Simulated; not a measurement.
# YZn: energies, forces and stress near the listed structure

How do energy, forces, pressure and gap of YZn change under further strains and shifts, swapped elements, distortions that keep the symmetry? Each case is one self-consistent run.

Method: DFT PBE, scalar-relativistic, plane waves, PAW.

1 further run of the same task is left out (it didn't finish).

**1. The starting structure**

Symmetry: Fm-3m, No. 225, cubic system. Conventional cell: a = 5.926 Å, b = 5.926 Å, c = 5.926 Å, α = 90.00°, β = 90.00°, γ = 90.00°. Around Y (site symmetry m-3m) lie 6 Zn at 2.96 Å. Zn (site symmetry m-3m) has 6 Y at 2.96 Å as nearest neighbours.

As a file:

```xyz
2
Lattice="0.0000 2.9630 2.9630 2.9630 0.0000 2.9630 2.9630 2.9630 0.0000" Properties=species:S:1:pos:R:3 pbc="T T T"
Y     0.0000    0.0000    0.0000
Zn    2.9630    2.9630    2.9630
```

The structure comes from the Materials Project (structure only).

**2. A distortion that keeps the symmetry**

What differs from the listed cell: strain xx, yy, zz, yz, xz, xy = +4.9, +4.9, +4.9, +0.0, +0.0, +0.0 %.

input.yaml reads:

```yaml
crystal:
  lattice:
    - [0.0, 3.1084696617, 3.1084696617]
    - [3.1084696617, 0.0, 3.1084696617]
    - [3.1084696617, 3.1084696617, 0.0]
  atoms:
    - { symbol: "Y", position: [0.0, 0.0, 0.0] }
    - { symbol: Zn, position: [0.5, 0.5, 0.5] }
basis:
  ecutwfc: 420
kpoints:
  mp_grid: { grid: [12, 12, 12] }
hamiltonian:
  xc: pbe
scf:
  occupations: { method: gaussian, width: 0.1 }
output:
  forces: true
  stress: true
  eigenvalues: true
```

Command:

```
> dft run input.yaml --threads 1 --pin off --max-ram 1331MiB --backend cpu --events-out ev --progress --plain --runs-dir out
```

Standard output, cut to the lines that bear on the results:

```text
Warning: RAYON_NUM_THREADS=1 ignored (pool sized by the plan → 1); use --threads N
[...]
Pseudopotentials: kind: paw
Pseudopotential: Y, paw, valence charge 11, recommended cutoff 420 eV (normal), Y.paw
Pseudopotential: Zn, paw, valence charge 12, recommended cutoff 420 eV (normal), Zn.paw
Functional definition: PBE
[...]
Crystal: 2 atoms, lattice volume = 60.072 Å³
Basis set: ecut = 420 eV, 1211 PW (Γ), exchange–correlation on 60×60×60 points (8 copies of the dense FFT grid, shifted against one another)
Bands: 16, of which v1, the nominal top of the filled ones, is band 12 counted from 1 (11 counted from 0)
Symmetry: 48 space group operations
Space group: Fm-3m (ITA 225), of the structure as read, at distance tolerance 3.9e-5 Å
k-points: 72 of 1728
[...]
SCF iter   1: F=—  HF=-7167.724932 eV  |F-HF|=—  |Δ(HF+E_count)|=         —  Δρ=2.73e-3  dr2=4.24e-3  ethr=1.77e-3  ⟨swp⟩=5.6  Hψ=5382  notcnv=0
[...]
SCF iter   6: F=-7167.724353 eV  HF=-7167.724353 eV  |F-HF|=4.49e-8  |Δ(HF+E_count)|=   4.54e-7  Δρ=1.39e-5  dr2=8.17e-8  ethr=4.35e-10  ⟨swp⟩=3.6  Hψ=4982  notcnv=0
[...]
SCF converged after 6 iterations
Free energy (F): -7167.724353 eV
[...]
E sigma→0 (E₀):  -7167.718401 eV
Entropy (-TS):   -0.011905 eV (-5.952 meV/atom)
Fermi energy:    7.213274 eV
[...]
--- Forces (eV/Å), atoms counted from 1 ---
  atom   1  Y     -0.00000000    -0.00000000    -0.00000000
  atom   2  Zn     0.00000000    -0.00000000    -0.00000000
[...]
--- Stress (GPa, compression-positive) ---
       -5.681302       0.000000      -0.000000
       -0.000000      -5.681302       0.000000
        0.000000      -0.000000      -5.681302
  P = ⅓ Tr σ = -5.6813 GPa (-56.813 kbar)
--- Band table (eV; the first three rows and the last of 72) ---
  k-point 0: bands = ["-36.2363", "-16.1359", "-16.1359", "-16.1359", "0.1818", "0.1818", "0.2521", "0.2521", "0.2521", "1.1671", "8.6128", "8.6128", "8.6128", "9.3939", "9.3939", "11.6195"]
[...]
```

Wall time 6.6 s (1 thread of an x86-64 CPU, shared host); peak memory 0.39 GiB.

**3. Changed: occupations.method tetrahedron_uncorrected, width left out**

input.yaml, as its differences from that of step 2:

```diff
@@ -15,6 +15,6 @@
 scf:
-  occupations: { method: gaussian, width: 0.1 }
+  occupations: { method: tetrahedron_uncorrected }
 output:
   forces: true
+  eigenvalues: true
   stress: true
-  eigenvalues: true
```

Command:

```
> dft run input.yaml --threads 1 --pin off --max-ram 1331MiB --backend cpu --events-out ev --progress --plain --runs-dir out
```

Standard output, cut to the lines that bear on the results:

```text
Warning: RAYON_NUM_THREADS=1 ignored (pool sized by the plan → 1); use --threads N
[...]
[... 4 set-up lines as earlier in the session ...]
[...]
Crystal: 2 atoms, lattice volume = 60.072 Å³
Basis set: ecut = 420 eV, 1211 PW (Γ), exchange–correlation on 60×60×60 points (8 copies of the dense FFT grid, shifted against one another)
Bands: 16, of which v1, the nominal top of the filled ones, is band 12 counted from 1 (11 counted from 0)
[... 2 set-up lines as earlier in the session ...]
k-points: 72 of 1728
[...]
SCF iter   1: F=—  HF=-7167.701461 eV  |F-HF|=—  |Δ(HF+E_count)|=         —  Δρ=2.77e-3  dr2=4.13e-3  ethr=1.77e-3  ⟨swp⟩=5.9  Hψ=5558  notcnv=0
[...]
SCF iter   6: F=-7167.700992 eV  HF=-7167.700992 eV  |F-HF|=2.45e-8  |Δ(HF+E_count)|=   5.24e-7  Δρ=1.29e-5  dr2=7.25e-8  ethr=4.35e-10  ⟨swp⟩=3.5  Hψ=5292  notcnv=0
[...]
SCF converged after 6 iterations
Free energy (F): -7167.700992 eV
[...]
E sigma→0 (E₀):  -7167.700992 eV
Fermi energy:    7.204444 eV
[...]
--- Forces (eV/Å), atoms counted from 1 ---
  atom   1  Y     -0.00000000     0.00000000     0.00000000
  atom   2  Zn     0.00000000    -0.00000000     0.00000000
[...]
--- Stress (GPa, compression-positive) ---
       -5.667917      -0.000000      -0.000000
       -0.000000      -5.667917      -0.000000
       -0.000000      -0.000000      -5.667917
  P = ⅓ Tr σ = -5.6679 GPa (-56.679 kbar)
--- Band table (eV; the first three rows and the last of 72) ---
  k-point 0: bands = ["-36.2308", "-16.1309", "-16.1309", "-16.1309", "0.1810", "0.1810", "0.2513", "0.2513", "0.2513", "1.1668", "8.6149", "8.6149", "8.6149", "9.3967", "9.3967", "11.6189"]
[...]
```

Wall time 6.8 s (1 thread of an x86-64 CPU, shared host); peak memory 0.38 GiB.

```tsv
run	ending	energy change	pressure (GPa)	gap (eV)	force (eV/Å)	cycles	time
step 2	converged	0	-5.7	0.00	0.00	6	6.6 s
variant	converged	+8.7 meV/atom (σ→0)	-5.7	0.00	0.00	6	6.8 s
```

Changing the smearing moves the energy by +8.7 meV/atom (σ→0 values).

**4. A distortion of lower symmetry**

The change: strain xx, yy, zz, yz, xz, xy = -3.3, -3.3, -3.3, +6.0, +6.0, -6.0 %; atoms moved by 0.03 Å root mean square, at most 0.03 Å.

input.yaml reads:

```yaml
crystal:
  lattice:
    - [0.0, 3.0419209737, 3.0419209737]
    - [3.0419209737, 0.0, 3.0419209737]
    - [2.6863625337, 2.6863625337, 0.35555844]
  atoms:
    - { symbol: "Y", position: [-0.002922812, -0.002922812, 0.0087684361] }
    - { symbol: Zn, position: [0.502922812, 0.502922812, 0.4912315639] }
basis:
  ecutwfc: 420
kpoints:
  mp_grid: { grid: [12, 12, 12] }
hamiltonian:
  xc: pbe
scf:
  occupations: { method: gaussian, width: 0.1 }
output:
  forces: true
  stress: true
  eigenvalues: true
  write_density: true
  write_potential: true
  elf: true
  volumetric_format: npy
```

Command:

```
> dft run input.yaml --threads 1 --pin off --max-ram 1331MiB --backend cpu --events-out ev --progress --plain --runs-dir out
```

Standard output, cut to the lines that bear on the results:

```text
Warning: RAYON_NUM_THREADS=1 ignored (pool sized by the plan → 1); use --threads N
[...]
[... 4 set-up lines as earlier in the session ...]
[...]
Crystal: 2 atoms, lattice volume = 46.425 Å³
Basis set: ecut = 420 eV, 921 PW (Γ), exchange–correlation on 60×60×54 points (8 copies of the dense FFT grid, shifted against one another)
Bands: 16, of which v1, the nominal top of the filled ones, is band 12 counted from 1 (11 counted from 0)
Symmetry: 6 space group operations
Space group: R3m (ITA 160), of the structure as read, at distance tolerance 3.6e-5 Å
k-points: 189 of 1728 (time reversal used)
[...]
SCF iter   1: F=—  HF=-7167.820376 eV  |F-HF|=—  |Δ(HF+E_count)|=         —  Δρ=2.06e-3  dr2=1.67e-3  ethr=1.77e-3  ⟨swp⟩=5.7  Hψ=14956  notcnv=0
[...]
SCF iter   6: F=-7167.819563 eV  HF=-7167.819563 eV  |F-HF|=6.45e-8  |Δ(HF+E_count)|=   2.21e-7  Δρ=1.11e-5  dr2=6.55e-8  ethr=4.35e-10  ⟨swp⟩=6.7  Hψ=18295  notcnv=0
[...]
SCF converged after 6 iterations
Free energy (F): -7167.819563 eV
[...]
E sigma→0 (E₀):  -7167.811708 eV
Entropy (-TS):   -0.015709 eV (-7.854 meV/atom)
Fermi energy:    9.891281 eV
[...]
--- Forces (eV/Å), atoms counted from 1 ---
  atom   1  Y     -0.08946687    -0.08946687     0.08946687
  atom   2  Zn     0.08946720     0.08946720    -0.08946720
[...]
--- Stress (GPa, compression-positive) ---
        6.556777      -0.803804       0.803804
       -0.803804       6.556777       0.803804
        0.803804       0.803804       6.556777
  P = ⅓ Tr σ = 6.5568 GPa (65.568 kbar)
--- Band table (eV; the first three rows and the last of 189) ---
  k-point 0: bands = ["-32.5167", "-12.4803", "-12.4803", "-12.3804", "2.6844", "2.6844", "2.7181", "2.7181", "2.8501", "3.1822", "11.1448", "11.1448", "12.7633", "13.1679", "13.1679", "14.8760"]
[...]
```

Run time: 29 s. Hardware: 1 thread of an x86-64 CPU, shared host; peak memory 0.46 GiB.

The maps below are laid out on this run's own conventional cell (a, b, c = 4.302, 4.302, 8.690 Å).

Density in a lattice plane of the grid's cell (edges 4.30 and 8.69 Å, at 0.000 of the third edge), which holds Y and Zn.

Ten even steps from '0' (0.08 e/Å³) to '9' (45.16 e/Å³):
```
000000000000
000000000000
000000000000
000000000000
000000000000
000000000000
000000000000
000000000000
200000000000
920000000002
100000000000
000000000000
000000000000
000000000000
000000000000
000000000000
000000000000
000000000000
000000000000
000000000000
```
Columns run along the first of these edges and rows up along the second, over one cell in 12 and 20 even steps from the bottom left corner. Atoms in the plane (fractional): Y at (0.00, 1.00), Zn at (0.00, 0.50).

ELF in the same plane.

Ten even steps from ' ' (0.00) to '@' (0.85):
```
@@@@%%::..======..::%%@@
%%##--..--++++++--..--##
......--++++==++++--....
::::==++++======++++==::
++++==--::::::::::--==++
====--::..........::--==
------::..  ..  ..::----
::::----::..  ..::----::
    ::--==::..::==--::  
    ..--++==--==++--..  
    ::--==::..::==--::  
::::----::..  ..::----::
------::..  ..  ..::----
====--::..........::--==
++++==--::::::::::--==++
::--==++++======++++==--
......--++++==++++--....
##**::..--++++++--..::**
@@@@%%::..--==--..::%%@@
--%%@@==..--==--..==@@%%
```
Columns run along the first of these edges and rows up along the second, over one cell in 12 and 20 even steps from the bottom left corner. Atoms in the plane (fractional): Y at (0.00, 1.00), Zn at (0.00, 0.50).

Both are smooth fields of the valence electrons: close to the nuclei they are not physical.

Outside the cores ELF peaks at 0.50 beside Zn, off the lines to its neighbours, 1.6 Å from Zn.

**5. Variant: mp_grid.grid [6, 6, 6]**

input.yaml, as its differences from that of step 4:

```diff
@@ -11,3 +11,3 @@
 kpoints:
-  mp_grid: { grid: [12, 12, 12] }
+  mp_grid: { grid: [6, 6, 6] }
 hamiltonian:
@@ -18,7 +18,3 @@
   forces: true
+  eigenvalues: true
   stress: true
-  eigenvalues: true
-  write_density: true
-  write_potential: true
-  elf: true
-  volumetric_format: npy
```

Command:

```
> dft run input.yaml --threads 1 --pin off --max-ram 1331MiB --backend cpu --events-out ev --progress --plain --runs-dir out
```

Standard output, cut to the lines that bear on the results:

```text
Warning: RAYON_NUM_THREADS=1 ignored (pool sized by the plan → 1); use --threads N
[...]
[... 4 set-up lines as earlier in the session ...]
[...]
Crystal: 2 atoms, lattice volume = 46.425 Å³
Basis set: ecut = 420 eV, 921 PW (Γ), exchange–correlation on 60×60×54 points (8 copies of the dense FFT grid, shifted against one another)
Bands: 16, of which v1, the nominal top of the filled ones, is band 12 counted from 1 (11 counted from 0)
[... 2 set-up lines as earlier in the session ...]
k-points: 32 of 216 (time reversal used)
[...]
SCF iter   1: F=—  HF=-7167.818259 eV  |F-HF|=—  |Δ(HF+E_count)|=         —  Δρ=2.15e-3  dr2=1.81e-3  ethr=1.77e-3  ⟨swp⟩=5.5  Hψ=2523  notcnv=0
[...]
SCF iter   6: F=-7167.817438 eV  HF=-7167.817438 eV  |F-HF|=4.16e-8  |Δ(HF+E_count)|=   3.60e-7  Δρ=8.77e-6  dr2=5.38e-8  ethr=4.35e-10  ⟨swp⟩=3.8  Hψ=2112  notcnv=0
[...]
SCF converged after 6 iterations
Free energy (F): -7167.817438 eV
[...]
E sigma→0 (E₀):  -7167.807402 eV
Entropy (-TS):   -0.020072 eV (-10.036 meV/atom)
Fermi energy:    9.840734 eV
[...]
--- Forces (eV/Å), atoms counted from 1 ---
  atom   1  Y     -0.08579908    -0.08579908     0.08579908
  atom   2  Zn     0.08580070     0.08580070    -0.08580070
[...]
--- Stress (GPa, compression-positive) ---
        6.608747      -0.842392       0.842392
       -0.842392       6.608747       0.842392
        0.842392       0.842392       6.608747
  P = ⅓ Tr σ = 6.6087 GPa (66.087 kbar)
--- Band table (eV; the first three rows and the last of 32) ---
  k-point 0: bands = ["-32.5218", "-12.4839", "-12.4839", "-12.3875", "2.6838", "2.6838", "2.7177", "2.7177", "2.8501", "3.1814", "11.1426", "11.1426", "12.7594", "13.1660", "13.1660", "14.8743"]
[...]
```

Wall time 4 s (1 thread of an x86-64 CPU, shared host); peak memory 0.34 GiB.

```tsv
run	ending	energy change	pressure (GPa)	gap (eV)	force (eV/Å)	cycles	time
step 4	converged	0	6.6	0.00	0.15	6	29 s
variant	converged	+1.1 meV/atom	6.6	0.00	0.15	6	4 s
```

Changing the k-point mesh moves the energy by +1.1 meV/atom. Sampling errors of the energy have no fixed sign.

**6. Forces of step 4**

Sizes of the forces (eV/Å): Y1 0.15, Zn2 0.15.

**7. A change within a subgroup**

What differs from the listed cell: strain xx, yy, zz, yz, xz, xy = +2.8, +2.7, +3.2, +0.0, +0.0, -2.0 %; atoms moved by 0.03 Å root mean square, at most 0.03 Å.

input.yaml reads:

```yaml
crystal:
  lattice:
    - [-0.05925974, 3.0434024672, 3.0587507398]
    - [3.04731361, -0.05925974, 3.0587507398]
    - [2.98805387, 2.9841427272, 0.0]
  atoms:
    - { symbol: "Y", position: [0.0050624589, 0.0050624589, -0.0050624589] }
    - { symbol: Zn, position: [0.4949375411, 0.4949375411, 0.5050624589] }
basis:
  ecutwfc: 420
kpoints:
  mp_grid: { grid: [10, 10, 10] }
hamiltonian:
  xc: pbe
scf:
  occupations: { method: gaussian, width: 0.1 }
output:
  forces: true
  stress: true
  eigenvalues: true
  populations: true
```

Command:

```
> dft run input.yaml --threads 1 --pin off --max-ram 1331MiB --backend cpu --events-out ev --progress --plain --runs-dir out
```

Standard output, cut to the lines that bear on the results:

```text
Warning: RAYON_NUM_THREADS=1 ignored (pool sized by the plan → 1); use --threads N
[...]
[... 4 set-up lines as earlier in the session ...]
[...]
Crystal: 2 atoms, lattice volume = 56.713 Å³
Basis set: ecut = 420 eV, 1107 PW (Γ), exchange–correlation on 60×60×60 points (8 copies of the dense FFT grid, shifted against one another)
Bands: 16, of which v1, the nominal top of the filled ones, is band 12 counted from 1 (11 counted from 0)
Symmetry: 2 space group operations
Space group: C2 (ITA 5), of the structure as read, at distance tolerance 3.8e-5 Å
k-points: 282 of 1000 (time reversal used)
[...]
SCF converged after 6 iterations
Free energy (F): -7167.821505 eV
[...]
E sigma→0 (E₀):  -7167.815774 eV
Entropy (-TS):   -0.011462 eV (-5.731 meV/atom)
Fermi energy:    7.768326 eV
[...]
--- Forces (eV/Å), atoms counted from 1 ---
  atom   1  Y     -0.00000000     0.00000000    -0.13815579
  atom   2  Zn     0.00000000    -0.00000000     0.13816795
[...]
--- Stress (GPa, compression-positive) ---
       -3.839257      -0.253532      -0.000000
       -0.253532      -3.709487       0.000000
       -0.000000       0.000000      -4.096506
  P = ⅓ Tr σ = -3.8817 GPa (-38.817 kbar)
--- Band table (eV; the first three rows and the last of 282) ---
  k-point 0: bands = ["-35.4666", "-15.3871", "-15.3784", "-15.3623", "0.6721", "0.6738", "0.7450", "0.7478", "0.7555", "1.5589", "9.1340", "9.2312", "9.3924", "10.1005", "10.1442", "12.1977"]
[...]
--- Löwdin populations: 2 sites ---
  site symbol       q [e]
     0      Y     11.2978
     1     Zn     11.2121
  spilling = 0.021306 (of n_electrons = 23.000000)
```

Run time: 50 s. Hardware: 1 thread of an x86-64 CPU, shared host; peak memory 0.57 GiB.

Per atom:

```tsv
atom	Löwdin electrons
Y1	11.30
Zn2	11.21
```

The Löwdin counts miss 0.49 of the 23 electrons, which the atomic orbitals do not span, so they are no charges.

**8. Substitution of an element, cell strained: Zn → Ti, first probe**

What differs from the listed cell: Ti takes all sites of Zn, and lengths are scaled by 1.073 as a first guess of the size; strain xx, yy, zz, yz, xz, xy = +3.4, +3.4, +3.4, +0.0, +0.0, +0.0 %.

input.yaml reads:

```yaml
crystal:
  lattice:
    - [0.0, 3.2874892336, 3.2874892336]
    - [3.2874892336, 0.0, 3.2874892336]
    - [3.2874892336, 3.2874892336, 0.0]
  atoms:
    - { symbol: "Y", position: [0.0, 0.0, 0.0] }
    - { symbol: Ti, position: [0.5, 0.5, 0.5] }
basis:
  ecutwfc: 420
kpoints:
  mp_grid: { grid: [6, 6, 6] }
hamiltonian:
  xc: pbe
scf:
  occupations: { method: gaussian, width: 0.1 }
output:
  forces: true
  stress: true
  eigenvalues: true
```

Command:

```
> dft run input.yaml --threads 1 --pin off --max-ram 1331MiB --backend cpu --events-out ev --progress --plain --runs-dir out
```

Standard output, cut to the lines that bear on the results:

```text
Warning: RAYON_NUM_THREADS=1 ignored (pool sized by the plan → 1); use --threads N
[...]
[... 2 set-up lines as earlier in the session ...]
Pseudopotential: Ti, paw, valence charge 12, recommended cutoff 420 eV (normal), Ti.paw
[... 1 set-up line as earlier in the session ...]
[...]
Crystal: 2 atoms, lattice volume = 71.060 Å³
Basis set: ecut = 420 eV, 1411 PW (Γ), exchange–correlation on 64×64×64 points (8 copies of the dense FFT grid, shifted against one another)
Bands: 16, of which v1, the nominal top of the filled ones, is band 12 counted from 1 (11 counted from 0)
[... 1 set-up line as earlier in the session ...]
Space group: Fm-3m (ITA 225), of the structure as read, at distance tolerance 4.1e-5 Å
k-points: 16 of 216
[...]
SCF iter   1: F=—  HF=-6345.696907 eV  |F-HF|=—  |Δ(HF+E_count)|=         —  Δρ=1.32e-2  dr2=2.18e-1  ethr=1.77e-3  ⟨swp⟩=4.2  Hψ=1088  notcnv=0
[...]
SCF iter   6: F=-6345.678732 eV  HF=-6345.678732 eV  |F-HF|=3.24e-8  |Δ(HF+E_count)|=   5.41e-7  Δρ=1.05e-5  dr2=8.35e-8  ethr=4.35e-10  ⟨swp⟩=3.2  Hψ=1023  notcnv=0
[...]
SCF converged after 6 iterations
Free energy (F): -6345.678732 eV
[...]
E sigma→0 (E₀):  -6345.657477 eV
Entropy (-TS):   -0.042510 eV (-21.255 meV/atom)
Fermi energy:    6.709952 eV
[...]
--- Forces (eV/Å), atoms counted from 1 ---
  atom   1  Y     -0.00000000     0.00000000     0.00000000
  atom   2  Ti     0.00000000    -0.00000000    -0.00000000
[...]
--- Stress (GPa, compression-positive) ---
       -7.835426       0.000000      -0.000000
        0.000000      -7.835426       0.000000
        0.000000      -0.000000      -7.835426
  P = ⅓ Tr σ = -7.8354 GPa (-78.354 kbar)
--- Band table (eV; the first three rows and the last of 16) ---
  k-point 0: bands = ["-50.5525", "-36.1811", "-26.8132", "-26.8132", "-26.8132", "-16.1292", "-16.1292", "-16.1292", "2.4304", "6.2148", "6.2148", "6.3912", "6.3912", "6.3912", "9.9170", "9.9170"]
[...]
```

It took 2.5 s on 1 thread of an x86-64 CPU, shared host; peak memory 0.35 GiB.

(Part 1 of 2 ends here.)
